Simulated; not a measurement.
## Nb3Ru under changes of volume

One of the cells (16.878 Å³/atom); the others are scaled copies at fixed shape and fractional positions:

```
Ru Nb
1.0
     0.00000    3.23185    3.23185
     3.23185    0.00000    3.23185
     3.23185    3.23185    0.00000
Ru Nb
1 3
Direct
  0.00000 0.00000 0.00000
  0.50000 0.50000 0.50000
  0.75000 0.75000 0.75000
  0.25000 0.25000 0.25000
```

The cell comes from a database or a generator and needn't be the stable form of this composition.

- Program: an electronic-structure code
- Functional: PBEsol
- Potentials or basis: built-in PAW
- Cutoff: 420 eV (not typed: the program's choice for these potentials)
- k mesh: 7 × 7 × 7
- Occupations: fermi-dirac, width 0.05 eV
- Spin: no spin polarisation

```csv
volume (Å³/atom),energy over the lowest point (meV/atom),pressure (GPa)
15.865,6.90,5.8
16.203,0.00,0.9
16.541,2.91,-3.6
16.878,14.71,-7.6
17.216,34.59,-11.3
17.553,?,?
17.891,95.51,-17.5
```

**Question.** What does the run at 17.553 Å³/atom give?

**Answer.** Energy over the lowest point 61.77 meV/atom; pressure -14.5 GPa.

Worked out: A Birch-Murnaghan fit of order 3 (a polynomial in V^(-2/3)) to the other rows has its minimum at 16.27 Å³/atom with B0 = V·E''(V) = 220 GPa and B' = 3.8. It gives 61.70 meV/atom at 17.553 Å³/atom, against the run's 61.77, and -dE/dV = -14.5 GPa, against -14.5.

Energies are extrapolated to zero smearing.

Caveats: the PAW data sets come from PBE, with cores solved anew for the run's functional, which leaves a small shift of forces and pressure.

Timing: 7 timed runs behind this (PBEsol single point; inputs of 4 atoms) took 1.6 to 3.2 s of wall time each (median 2 s), on one thread of Intel Xeon at 2.3 GHz. Launch command: `dft run input.yaml --threads 1 --pin off --max-ram 3584MiB --backend cpu --events-out ev --progress --plain --runs-dir out`. The hosts were shared with other jobs. The program was a development build.
